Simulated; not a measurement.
# CsReAs4: one candidate of a structure search, part 2 of 3

Where does this trial cell of CsReAs4 go when cell and atoms are let free?

DFT PBE, scalar-relativistic, plane waves, PAW.

## (4) Spin check on a coarse mesh

input.yaml

```yaml
crystal:
  lattice:
    - [0.0, 4.0930197734, 4.0930197734]
    - [4.0930197734, 0.0, 4.0930197734]
    - [4.0930197734, 4.0930197734, 0.0]
  atoms:
    - { symbol: Cs, position: [0.0, 0.0, 0.0] }
    - { symbol: Re, position: [0.25, 0.25, 0.25], spin: 1.0 }
    - { symbol: As, position: [0.6155654239, 0.6155654239, 0.1533037282] }
    - { symbol: As, position: [0.6155654239, 0.1533037282, 0.6155654239] }
    - { symbol: As, position: [0.1533037282, 0.6155654239, 0.6155654239] }
    - { symbol: As, position: [0.6155654239, 0.6155654239, 0.6155654239] }
basis:
  ecutwfc: 420
kpoints:
  mp_grid: { grid: [4, 4, 4] }
hamiltonian:
  xc: pbe
scf:
  occupations: { method: gaussian, width: 0.1 }
  lower_state_search: "off"
output:
  forces: true
  stress: true
  eigenvalues: true
  populations: true
magnetization:
  spin_polarized: true
```

Run with:

```bash
dft run input.yaml --threads 1 --pin off --max-ram 2560MiB --backend cpu --events-out ev --progress --plain --runs-dir out
```

Log, shortened:

```text
[...]
SCF converged after 15 iterations
Magnetization: 4.5195 μB (44.2597 up, 39.7403 down)
Absolute magnetization: 4.6653 μB (∫|ρ↑−ρ↓|, with the PAW one-centre terms)
Spin contamination: 0.1731 ħ² per cell (⟨S²⟩ above its minimum at these occupations)
[...]
        0.000000      -0.000000       3.003242
  P = ⅓ Tr σ = 3.0032 GPa (30.032 kbar)
--- Band table (eV; the first three rows and the last of 16) ---
[...]
--- Löwdin populations: 6 sites ---
  site symbol       q [e]    m [muB]
     0     Cs      8.2567     0.0554
     1     Re     14.5670     4.2223
     2     As     15.1775     0.0442
     3     As     15.1775     0.0442
     4     As     15.1775     0.0442
     5     As     15.1775     0.0442
  spilling = 0.005551 (of n_electrons = 84.000000)
```

It took 13 s on 1 thread of Arm Neoverse V2, shared host; peak memory 0.41 GiB.

Site by site:

| atom | moment in the atom's sphere (μB) | Löwdin electrons |
| --- | --- | --- |
| Cs1 | 0.06 | 8.26 |
| Re2 | 3.78 | 14.57 |
| As3 | 0.04 | 15.18 |
| As4 | 0.04 | 15.18 |
| As5 | 0.04 | 15.18 |
| As6 | 0.04 | 15.18 |

The Löwdin counts miss 0.47 of the 84 electrons, which the atomic orbitals do not span, so they are no charges.

The same cell is solved with trial moments on Re. The largest site moment that stays is 3.78 μB and the cell's total 4.52 μB. The workflow keeps spin only above 0.25 μB on a site, so spin is kept from here on.

## (5) Final relaxation

The end of the coarse run is made exact in the group found at a tolerance of 0.06 Å and reduced to its primitive cell.

input.yaml, as its differences from that of step 4:

```diff
@@ -7,3 +7,3 @@
     - { symbol: Cs, position: [0.0, 0.0, 0.0] }
-    - { symbol: Re, position: [0.25, 0.25, 0.25], spin: 1.0 }
+    - { symbol: Re, position: [0.25, 0.25, 0.25], spin: 4.16 }
     - { symbol: As, position: [0.6155654239, 0.6155654239, 0.1533037282] }
@@ -15,3 +15,3 @@
 kpoints:
-  mp_grid: { grid: [4, 4, 4] }
+  mp_grid: { grid: [8, 8, 8] }
 hamiltonian:
@@ -20,3 +20,2 @@
   occupations: { method: gaussian, width: 0.1 }
-  lower_state_search: "off"
 output:
@@ -28 +27,6 @@
   spin_polarized: true
+relax:
+  adjacent_minimum: "off"
+  f_tol: 0.01
+  max_steps: 80
+  cell: { stress_tol: 0.05 }
```

Run with:

```bash
dft run input.yaml --threads 1 --pin off --max-ram 2560MiB --backend cpu --events-out ev --progress --plain --runs-dir out
```

Log:

```text
Warning: RAYON_NUM_THREADS=1 ignored (pool sized by the plan → 1); use --threads N
[... 10 set-up lines as earlier in the session ...]
Crystal: 6 atoms, lattice volume = 137.139 Å³
Basis set: ecut = 420 eV, 2733 PW (Γ), exchange–correlation on 80×80×80 points (8 copies of the dense FFT grid, shifted against one another)
Bands: 53, of which v1, the nominal top of the filled ones, is band 42 counted from 1 (41 counted from 0)
[... 1 set-up line as earlier in the session ...]
Space group: F-43m (ITA 216), of the structure as read, at distance tolerance 5.2e-5 Å
Magnetic group: BNS 216.74 (UNI 1576), of the structure as read, at distance tolerance 5.2e-5 Å
k-points: 29 of 512 (time reversal used)
[... 7 set-up lines as earlier in the session ...]
Initial density: superposition of atomic densities (chi_scale 0.1, normalization cell, long waves kept (reshape's long-wave potential 0.00 eV rms))
Starting moments: Σ|m| = 4.16 μB on 1 of 6 sites
[... 2 set-up lines as earlier in the session ...]
iter 1 solved again at ethr=2.77e-3 eV; its pass at ethr=3.10e-3 eV (dr2=2.33e0 eV) is discarded
SCF iter   1: F=—  HF=-35957.910058 eV  |F-HF|=—  |Δ(HF+E_count)|=         —  Δρ=1.62e-2 (↑1.62e-2 ↓1.33e-2)  dr2=2.38e0  dr2_m=3.18e-2  M=3.916 μB ∫|m|=4.189 μB  β_m=0.30  ethr=2.77e-3  ⟨swp⟩=1.0  Hψ=14561  notcnv=0
Mixer restart at iter 1: flushing history
preconditioner: auto → Kerker (q_TF=auto, 2.514 Å⁻¹)  [metal: Δε(μ)=0.029 eV  Ē_g=8.431 eV  σ=0.100 eV  W_gap=0.16  n_scr=26 (ndim 8)  ℏωp=18.5 eV  f_vac=0.000  D(μ)=3.48/eV (n_scr^D=14)]
spin=Collinear: Kerker preconditioning applied to the charge; magnetization (m = ρ↑ − ρ↓) channel mixes plain (no charge-response kernel on spin).
SCF iter   2: F=—  HF=-35957.588571 eV  |F-HF|=—  |Δ(HF+E_count)|=   3.21e-1  Δρ=1.20e-2 (↑1.20e-2 ↓1.03e-2)  dr2=1.49e0  dr2_m=1.57e-2  M=3.888 μB ∫|m|=4.202 μB  β_m=0.65  ethr=2.77e-3  ⟨swp⟩=2.0  Hψ=3578  notcnv=0
SCF iter   3: F=—  HF=-35957.124781 eV  |F-HF|=—  |Δ(HF+E_count)|=   4.64e-1  Δρ=3.23e-3 (↑3.23e-3 ↓2.99e-3)  dr2=1.52e-1  dr2_m=3.67e-4  M=3.797 μB ∫|m|=4.241 μB  β_m=0.71  ethr=1.78e-3  ⟨swp⟩=3.3  Hψ=4753  notcnv=0  defer=7
SCF iter   4: F=—  HF=-35957.098372 eV  |F-HF|=—  |Δ(HF+E_count)|=         —  Δρ=1.32e-3 (↑1.32e-3 ↓1.25e-3)  dr2=2.20e-2  dr2_m=9.96e-5  M=3.815 μB ∫|m|=4.281 μB  β_m=0.71  ethr=1.81e-4  ⟨swp⟩=3.0  Hψ=6177  notcnv=0  defer=128
Mixer restart at iter 4: flushing history
SCF iter   5: F=—  HF=-35957.094019 eV  |F-HF|=—  |Δ(HF+E_count)|=   4.35e-3  Δρ=8.35e-4 (↑7.89e-4 ↓8.35e-4)  dr2=1.01e-2  dr2_m=5.00e-5  M=3.826 μB ∫|m|=4.297 μB  β_m=0.84  ethr=2.62e-5  ⟨swp⟩=2.0  Hψ=4399  notcnv=0  defer=128
SCF iter   6: F=—  HF=-35957.093063 eV  |F-HF|=—  |Δ(HF+E_count)|=   9.56e-4  Δρ=5.63e-4 (↑4.19e-4 ↓5.63e-4)  dr2=3.88e-3  dr2_m=3.90e-5  M=3.836 μB ∫|m|=4.315 μB  β_m=0.86  ethr=1.21e-5  ⟨swp⟩=2.0  Hψ=4994  notcnv=0  defer=130
SCF iter   7: F=—  HF=-35957.091309 eV  |F-HF|=—  |Δ(HF+E_count)|=   1.75e-3  Δρ=2.37e-4 (↑2.37e-4 ↓1.61e-4)  dr2=4.04e-4  dr2_m=5.02e-6  M=3.839 μB ∫|m|=4.322 μB  β_m=0.86  ethr=4.62e-6  ⟨swp⟩=2.0  Hψ=5291  notcnv=0  defer=130
SCF iter   8: F=—  HF=-35957.091519 eV  |F-HF|=—  |Δ(HF+E_count)|=   2.09e-4  Δρ=2.03e-4 (↑1.05e-4 ↓2.03e-4)  dr2=2.72e-4  dr2_m=5.82e-6  M=3.836 μB ∫|m|=4.319 μB  β_m=0.93  ethr=4.81e-7  ⟨swp⟩=2.0  Hψ=5049  notcnv=0  defer=130
SCF iter   9: F=—  HF=-35957.091615 eV  |F-HF|=—  |Δ(HF+E_count)|=   9.67e-5  Δρ=3.56e-5 (↑1.61e-5 ↓3.56e-5)  dr2=5.78e-6  dr2_m=3.58e-7  M=3.836 μB ∫|m|=4.319 μB  β_m=0.96  ethr=3.23e-7  ⟨swp⟩=2.1  Hψ=5201  notcnv=0  defer=130
SCF iter  10: F=—  HF=-35957.091617 eV  |F-HF|=—  |Δ(HF+E_count)|=   1.45e-6  Δρ=4.49e-6 (↑4.41e-6 ↓4.49e-6)  dr2=1.59e-7  dr2_m=1.50e-9  M=3.836 μB ∫|m|=4.319 μB  β_m=0.98  ethr=6.88e-9  ⟨swp⟩=2.1  Hψ=3758  notcnv=0  defer=130
SCF iter  11: F=—  HF=-35957.091617 eV  |F-HF|=—  |Δ(HF+E_count)|=   1.05e-8  Δρ=3.29e-6 (↑1.86e-6 ↓3.29e-6)  dr2=9.39e-8  dr2_m=8.78e-10  M=3.836 μB ∫|m|=4.319 μB  β_m=0.99  ethr=1.90e-10  ⟨swp⟩=2.0  Hψ=5132  notcnv=0  defer=130
SCF iter  12: F=-35957.091617 eV  HF=-35957.091617 eV  |F-HF|=3.60e-8  |Δ(HF+E_count)|=   1.64e-8  Δρ=1.85e-6 (↑1.31e-6 ↓1.85e-6)  dr2=3.92e-8  dr2_m=1.43e-10  M=3.836 μB ∫|m|=4.319 μB  ethr=1.12e-10  ⟨swp⟩=6.8  Hψ=10061  notcnv=0
SCF 1 converged in 12 iterations: F = -35957.091617 eV  dr2 = 3.92e-8
relax step   1: F+E_penalty+E_count = -35957.09161674 eV  Δ(F+E_penalty+E_count) = +0.000e0 eV  max|allowed force component| = 1.984e-1 eV/Å  Δτ_max = 0.0000 Å  P = +2.721 GPa  Ω = 137.139 Å³  (12 SCF iters, dr2 threshold 1.00e-7 eV, accepted)
[... from here on, the SCF cycles and remarks between the steps are left out ...]
relax step   2: F+E_penalty+E_count = -35957.32632252 eV  Δ(F+E_penalty+E_count) = -2.347e-1 eV  max|allowed force component| = 3.361e-1 eV/Å  Δτ_max = 0.0723 Å  P = -0.121 GPa  Ω = 150.626 Å³  energy of the carried Pulay correction = -2.321e-3 eV  (10 SCF iters, dr2 threshold 6.00e-7 eV, accepted)
relax step   3: F+E_penalty+E_count = -35956.85265201 eV  Δ(F+E_penalty+E_count) = +4.737e-1 eV  max|allowed force component| = 1.786e0 eV/Å  Δτ_max = 0.1956 Å  P = +7.131 GPa  Ω = 161.856 Å³  energy of the carried Pulay correction = -4.095e-3 eV  (11 SCF iters, dr2 threshold 6.00e-7 eV, rejected (line search))
relax step   4: F+E_penalty+E_count = -35957.41874017 eV  Δ(F+E_penalty+E_count) = -9.242e-2 eV  max|allowed force component| = 2.205e-1 eV/Å  Δτ_max = 0.0542 Å  P = -0.493 GPa  Ω = 158.709 Å³  energy of the carried Pulay correction = -3.612e-3 eV  (14 SCF iters, accepted)
relax step   5: F+E_penalty+E_count = -35957.44331609 eV  Δ(F+E_penalty+E_count) = -2.458e-2 eV  max|allowed force component| = 1.010e-1 eV/Å  Δτ_max = 0.0580 Å  P = +0.385 GPa  Ω = 165.306 Å³  energy of the carried Pulay correction = -4.614e-3 eV  (9 SCF iters, dr2 threshold 6.00e-7 eV, accepted)
relax step   6: F+E_penalty+E_count = -35957.44676536 eV  Δ(F+E_penalty+E_count) = -3.449e-3 eV  max|allowed force component| = 6.524e-4 eV/Å  Δτ_max = 0.0103 Å  P = -0.028 GPa  Ω = 164.920 Å³  energy of the carried Pulay correction = -4.557e-3 eV  (7 SCF iters, dr2 threshold 6.00e-7 eV, accepted)
relax step   7: F+E_penalty+E_count = -35957.45496515 eV  Δ(F+E_penalty+E_count) = -8.200e-3 eV  max|allowed force component| = 7.276e-4 eV/Å  Δτ_max = 0.0000 Å  P = +0.038 GPa  Ω = 164.920 Å³  stress off target by 3.83e-2 GPa  SCF on the basis re-selected at this cell (its energy is not comparable with the rows above)  (10 SCF iters)
basis re-selected at this cell: Δ(F+E_penalty+E_count) = -8.200e-3 eV, ΔP = +0.066 GPa vs the last step (what re-selecting the basis moved, of the pressure what is left beyond the Pulay correction that the steps carried, after the strain that the cell walked since its last selection, with what the two solves' SCF thresholds leave and, on support functions, any second-order correction that the steps lacked; it is no measure of the basis error at this ecutwfc). The dense FFT grid was sized anew with the basis: this SCF ran on 45×45×45 points, the steps before it on 40×40×40, so part of this shift can come from that change (see relax.cell in the input reference). This SCF's stress stands 3.83e-2 GPa from its target on what of the cell is left free (relax.cell.stress_tol is 5.00e-2 GPa) and its largest allowed force component is 7.28e-4 eV/Å (relax.f_tol is 1.00e-2 eV/Å): within both
SCF converged after 10 iterations
Magnetization: 4.0000 μB (44.0000 up, 40.0000 down)
Absolute magnetization: 4.7141 μB (∫|ρ↑−ρ↓|, with the PAW one-centre terms)
Spin contamination: 0.3523 ħ² per cell (⟨S²⟩ above its minimum at these occupations)
Per-site moments (μB) at R_I (Å): [(0.014563519361803437, 1.518048163143668), (3.928640671235046, 1.4712164743143183), (-0.016141051984357085, 1.0490348988980192), (-0.01614105198435678, 1.0490348988980192), (-0.01614105198435711, 1.0490348988980192), (-0.01614105198435672, 1.0490348988980192)]
Free energy (F): -35957.454965 eV
Harris-Foulkes:  -35957.454965 eV  (|F-HF|=1.46e-11)
Internal energy: -35957.447674 eV  (E = F + TS)
E sigma→0 (E₀):  -35957.451319 eV
Entropy (-TS):   -0.007291 eV (-1.215 meV/atom)
Fermi energy:    9.217212 eV
--- Per-component energies (eV) ---
  E_band       = -1317.132873
  E_kinetic    = 1083.343271
  E_local      = -9892.297799  (includes V_loc(G=0)·N_el)
  E_nonlocal   = -2595.310669
  E_hartree    = 5030.305928
  E_xc         = -888.876741
  E_vxc        = -739.270915  (∫ρ·V_xc dr)
  E_paw        = -21066.050139  (= ΣΔE_a)
  E_vpaw       = 765.791481  (= ΣTr[D̂ρ^β])
  E_aug_tail   = -0.000049  (compensation charges beyond the density's cutoff)
  E_ewald      = -7628.561475
  E_smearing   = -0.007291  (= −TS)
  E_closure    = 0.000000  (closes the sum)
  Σ components = -35957.454965   (vs F -35957.454965, Δ=0.00e0)
--- Forces (eV/Å), atoms counted from 1 ---
  atom   1  Cs    -0.00000000    -0.00000000     0.00000000
  atom   2  Re    -0.00000000    -0.00000000    -0.00000000
  atom   3  As     0.00072764     0.00072764    -0.00072764
  atom   4  As     0.00072764    -0.00072764     0.00072764
  atom   5  As    -0.00072764     0.00072764     0.00072764
  atom   6  As    -0.00072764    -0.00072764    -0.00072764
  max |Σ_I F_I| component: 2.65e-17 eV/Å
--- Stress (GPa, compression-positive) ---
        0.038304       0.000000       0.000000
        0.000000       0.038304       0.000000
        0.000000       0.000000       0.038304
  P = ⅓ Tr σ = 0.0383 GPa (0.383 kbar)
--- Band table (eV; the first three rows and the last of 58) ---
  k-point 0 ↑: bands = ["-71.5618", "-33.6753", "-33.6753", "-33.6753", "-27.0256", "-26.9879", "-26.9879", "-26.9879", "-26.9800", "-26.9800", "-26.9196", "-26.9196", "-26.9196", "-26.9056", "-26.9056", "-26.9056", "-26.8992", "-26.8992", "-26.8992", "-26.8882", "-26.8882", "-26.8689", "-26.8689", "-26.8689", "-12.4198", "-5.2568", "-0.5837", "-0.5837", "-0.5837", "0.6566", "0.6566", "0.6566", "3.3708", "5.1883", "5.1883", "5.1883", "5.7480", "5.7480", "7.0531", "7.6113", "7.6113", "7.6113", "8.4510", "8.4510", "11.9584", "11.9584", "11.9584", "11.9996", "11.9996", "11.9996", "14.0090", "14.0090", "14.0090"]
[... 3 lines left out ...]
--- Relaxed structure (6 steps of the walk, 5 accepted, 1 SCFs on fresh bases) ---
  F+E_penalty+E_count = -35957.45496515 eV   max|allowed force component| = 7.276e-4 eV/Å   (the final SCF, on the basis selected at the relaxed cell)
  cell:  # Å, volume = 164.9199 Å³
    - [-2.4956759678826556e-33, 4.352589074267096, 4.352589074267096]
    - [4.352589074267096, 5.992351800782145e-34, 4.352589074267096]
    - [4.352589074267096, 4.352589074267096, -1.8720208343930034e-33]
  atoms:
    - { symbol: Cs, position: [-7.468674961663945e-18, -6.97421264109101e-18, -6.656344006436982e-18] }
    - { symbol: Re, position: [0.25, 0.25, 0.25] }
    - { symbol: As, position: [0.6032864442853806, 0.6032864442853806, 0.19014066714385824] }
    - { symbol: As, position: [0.6032864442853806, 0.19014066714385824, 0.6032864442853806] }
    - { symbol: As, position: [0.19014066714385824, 0.6032864442853806, 0.6032864442853806] }
    - { symbol: As, position: [0.6032864442853806, 0.6032864442853806, 0.6032864442853806] }
--- Löwdin populations: 6 sites ---
  site symbol       q [e]    m [muB]
     0     Cs      8.3286     0.0153
     1     Re     14.8679     4.3413
     2     As     15.1027    -0.0837
     3     As     15.1027    -0.0837
     4     As     15.1027    -0.0837
     5     As     15.1027    -0.0837
  spilling = 0.004673 (of n_electrons = 84.000000)
```

Run time: 5.7 min. Hardware: 1 thread of Arm Neoverse V2, shared host; peak memory 0.68 GiB.

Relaxation path:

```csv
step,energy from step 1 (eV/cell),largest force component (eV/Å),pressure (GPa),volume (Å³)
1,0.0000,0.1984,2.72,137.14
2,-0.2347,0.3361,-0.12,150.63
3,0.2390,1.7862,7.13,161.86
4,-0.3271,0.2205,-0.49,158.71
5,-0.3517,0.1010,0.38,165.31
6,-0.3551,0.0007,-0.03,164.92
7,-0.3633,0.0007,0.04,164.92
```

Step 1 is the start. Step 7 repeats the geometry before it on a plane-wave basis chosen anew for that cell, so its energy need not be comparable with the rows above. Step 3 was tried and not accepted.

Lengths and angles in the start's conventional setting:

|  | before | after | change |
| --- | --- | --- | --- |
| a (Å) | 8.186 | 8.705 | +6.3 % |
| b (Å) | 8.186 | 8.705 | +6.3 % |
| c (Å) | 8.186 | 8.705 | +6.3 % |
| volume (Å³/atom) | 22.86 | 27.49 | +20.3 % |
| shortest distance (Å) | 2.676 | 2.543 | -5.0 % |
| space group (0.01 Å) | F-43m | F-43m | same |

Forces and stress were held to the start's 24 operations: a distortion of lower symmetry was not tested.

By site:

| atom | moment in the atom's sphere (μB) | Löwdin electrons |
| --- | --- | --- |
| Cs1 | 0.01 | 8.33 |
| Re2 | 3.93 | 14.87 |
| As3 | -0.02 | 15.10 |
| As4 | -0.02 | 15.10 |
| As5 | -0.02 | 15.10 |
| As6 | -0.02 | 15.10 |

The Löwdin counts miss 0.39 of the 84 electrons, which the atomic orbitals do not span, so they are no charges.

(Part 2 of 3 ends here.)
